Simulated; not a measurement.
# SiO₂ with one O vacancy: a line through a two-coordinate scan, part 3 of 3

Aim: follow the energy of SiO₂ with one O vacancy (11 atoms in the cell) along one coordinate, path of O10 from its site (0) to the vacancy (1), 2.625 Å, with the other held at shift of O10 across the path, along a normal = 0.900 Å.

DFT PBEsol, scalar-relativistic, plane waves, PAW.

**10. The run at (0.875, 0.900 Å)**

Input file input.yaml:

```yaml
crystal:
  lattice:
    - [5.0280710349, 0.0, 0.0]
    - [0.0, 5.0280710349, 0.0]
    - [0.0, 0.0, 7.008869821]
  atoms:
    - { symbol: Si, position: [0.2980688287, 0.2980688287, 0.0] }
    - { symbol: Si, position: [0.2019311713, 0.7980688287, 0.25] }
    - { symbol: Si, position: [0.7019311713, 0.7019311713, 0.5] }
    - { symbol: Si, position: [0.7980688287, 0.2019311713, 0.75] }
    - { symbol: O, position: [0.3980463861, 0.7395636057, 0.4283767504] }
    - { symbol: O, position: [0.7604363943, 0.8980463861, 0.6783767504] }
    - { symbol: O, position: [0.6019536139, 0.2604363943, 0.9283767504] }
    - { symbol: O, position: [0.7395636057, 0.3980463861, 0.5716232496] }
    - { symbol: O, position: [0.8980463861, 0.7604363943, 0.3216232496] }
    - { symbol: O, position: [0.2183612838, 0.2159709987, 0.286815643] }
    - { symbol: O, position: [0.1019536139, 0.2395636057, 0.8216232496] }
basis:
  ecutwfc: 420
kpoints:
  mp_grid: { grid: [4, 4, 4] }
hamiltonian:
  xc: pbesol
  pseudopotentials: { kind: paw, paw: { folder: soft_1 } }
scf:
  occupations: { method: gaussian, width: 0.05 }
output:
  forces: true
  stress: true
  eigenvalues: true
  write_density: true
  write_potential: true
  elf: true
  volumetric_format: npy
```

Command:

```sh
$ dft run input.yaml --threads 4 --pin off --max-ram 8192MiB --backend cpu --events-out ev --progress --plain --runs-dir out
```

The program printed, cut to the lines that bear on the results:

```text
[...]
SCF converged after 11 iterations
Free energy (F): -6418.390069 eV
[...]
E sigma→0 (E₀):  -6418.390069 eV
Fermi energy:    3.357253 eV
[...]
--- Forces (eV/Å), atoms counted from 1 ---
  atom   1  Si    -0.77581394     1.07899227     4.68617822
  atom   2  Si     0.34039365     1.81255892    -0.25394214
  atom   3  Si    -0.20344214    -0.12256356    -0.61167651
[...]
  atom   5  O      0.43740891    -0.23067127     0.49107407
  atom   6  O      0.10377383     0.28646949     0.48209516
  atom   7  O     -0.59722721     0.02467677     0.66980874
  atom   8  O      0.12147292    -0.17633855     0.65401179
[...]
--- Stress (GPa, compression-positive) ---
        0.858433       0.255959       2.056799
        0.255959      -8.265097      -2.057816
        2.056804      -2.057816      -9.976576
  P = ⅓ Tr σ = -5.7944 GPa (-57.944 kbar)
--- Band table (eV; the first three rows and the last of 36) ---
[...]
```

Run time: 8.7 s. Hardware: 4 threads of Arm Neoverse V2, shared host; peak memory 0.52 GiB.

**11. The run at (1.000, 0.900 Å)**

input.yaml: that of step 10 with these lines changed.

```diff
@@ -15,3 +15,3 @@
     - { symbol: O, position: [0.8980463861, 0.7604363943, 0.3216232496] }
-    - { symbol: O, position: [0.2183612838, 0.2159709987, 0.286815643] }
+    - { symbol: O, position: [0.2157521853, 0.1534709987, 0.3001598306] }
     - { symbol: O, position: [0.1019536139, 0.2395636057, 0.8216232496] }
@@ -30,5 +30 @@
   eigenvalues: true
-  write_density: true
-  write_potential: true
-  elf: true
-  volumetric_format: npy
```

Command:

```sh
$ dft run input.yaml --threads 4 --pin off --max-ram 8192MiB --backend cpu --events-out ev --progress --plain --runs-dir out
```

The program printed, cut to the lines that bear on the results:

```text
[...]
SCF converged after 11 iterations
Free energy (F): -6418.503436 eV
[...]
E sigma→0 (E₀):  -6418.503436 eV
Fermi energy:    3.067993 eV
[...]
--- Forces (eV/Å), atoms counted from 1 ---
  atom   1  Si    -0.65708302     1.44835030     3.74350912
  atom   2  Si     0.20135698     2.21891979     0.84992548
  atom   3  Si    -0.28684114    -0.12141485    -0.82854365
[...]
  atom   5  O      0.83280880    -1.14431260     0.65629025
  atom   6  O      0.09651723     0.28563150     0.53386934
  atom   7  O     -0.54993404    -0.07246094     0.70196455
  atom   8  O      0.16649093    -0.25572001     0.74420265
[...]
--- Stress (GPa, compression-positive) ---
        1.666543       0.347891       2.138436
        0.347892      -6.191143      -3.253111
        2.138439      -3.253111      -8.805147
  P = ⅓ Tr σ = -4.4432 GPa (-44.432 kbar)
--- Band table (eV; the first three rows and the last of 36) ---
[...]
```

Run time: 6.2 s. Hardware: 4 threads of Arm Neoverse V2, shared host; peak memory 0.5 GiB.

**12. The run at (1.125, 0.900 Å)**

input.yaml: that of step 11 with these lines changed.

```diff
@@ -15,3 +15,3 @@
     - { symbol: O, position: [0.8980463861, 0.7604363943, 0.3216232496] }
-    - { symbol: O, position: [0.2157521853, 0.1534709987, 0.3001598306] }
+    - { symbol: O, position: [0.2131430867, 0.0909709987, 0.3135040182] }
     - { symbol: O, position: [0.1019536139, 0.2395636057, 0.8216232496] }
@@ -30 +30,5 @@
   eigenvalues: true
+  write_density: true
+  write_potential: true
+  elf: true
+  volumetric_format: npy
```

Command:

```sh
$ dft run input.yaml --threads 4 --pin off --max-ram 8192MiB --backend cpu --events-out ev --progress --plain --runs-dir out
```

The program printed, cut to the lines that bear on the results:

```text
Warning: <dir> the record states the generating functional pbe (its physics header spells it `PBE`), which answers neither for hamiltonian.xc's functional nor for the pbesol family's — results may be inconsistent (PPs are generated against a specific XC)
[...]
Warning: RAYON_NUM_THREADS=4 ignored (pool sized by the plan → 4); use --threads N
[...]
[... 4 set-up lines as earlier in the session ...]
[...]
  atom   2  Si    -0.23133612    -2.96254264     0.47408753
  atom   3  Si    -0.36561826    -0.15258828    -1.12518318
  atom   4  Si    -0.38490234    -0.27903113    -1.73564997
  atom   5  O      1.68364884    -2.76149439     1.30710683
  atom   6  O      0.09734708     0.31202594     0.61461707
  atom   7  O     -0.53941958    -0.09825284     0.73875454
  atom   8  O      0.22551228    -0.38838640     0.86887672
[...]
--- Stress (GPa, compression-positive) ---
        3.569266       0.622923       2.652101
        0.622923       5.277399      -2.782214
        2.652104      -2.782215      -6.288808
  P = ⅓ Tr σ = 0.8526 GPa (8.526 kbar)
--- Band table (eV; the first three rows and the last of 36) ---
[...]
```

Run time: 8.6 s. Hardware: 4 threads of Arm Neoverse V2, shared host; peak memory 0.52 GiB.

**13. The line in numbers**

What follows sums up all 3 parts.

| path of O10 from its site (0) to the vacancy (1), 2.625 Å | step | energy (eV) | slope (eV per unit fraction) | pressure (GPa) | band gap on the k-mesh (eV) | largest force on an atom (eV/Å) |
| --- | --- | --- | --- | --- | --- | --- |
| 0.250 | 3 | 2.4 | −43 | 7.0 | 2.53 | 23.7 |
| 0.375 | 5 | 0.0 | −4 | −0.8 | 2.30 | 8.3 |
| 0.500 | 6 | 0.15 | 4 | −3.2 | 1.70 | 6.5 |
| 0.625 | 8 | 0.7 | 4 | −4.4 | 1.25 | 6.1 |
| 0.750 | 9 | 0.9 | 0 | −5.4 | 1.35 | 5.9 |
| 0.875 | 10 | 0.8 | −2 | −5.8 | 1.66 | 6.0 |
| 1.000 | 11 | 0.7 | 1 | −4.4 | 1.81 | 5.6 |
| 1.125 | 12 | 1.8 | 20 | 0.9 | 1.43 | 8.0 |

Energies count from the lowest point of the line. Slopes come from the forces (and the stress, where the cell changes), not from differences of energies.

| run | outcome |
| --- | --- |
| step 4, run with mp_grid.grid [2, 2, 2], xc r2scan, ecutwfc left out (against step 3) | converged; the pressure goes from 7.0 to 5.0 GPa; the gap on the mesh goes from 2.53 to 3.04 eV |
| step 7, run with ecutwfc 700 eV (against step 6) | -3.2 meV/atom |

In words: Along the line the energy is lowest at 0.375. The line crosses 2 dips; the next, at 1.000, lies 0.7 eV higher. The highest point computed, at 0.250, lies 2.4 eV above the lowest. This is one cut through a surface in two coordinates; the map's lowest point lies off it. Where forces pass 15 eV/Å atoms stand far too close, the PAW spheres overlap strongly and those numbers are rough.

These are semilocal Kohn-Sham gaps, which aren't the measured quantity. Such gaps usually fall short of the measured ones.
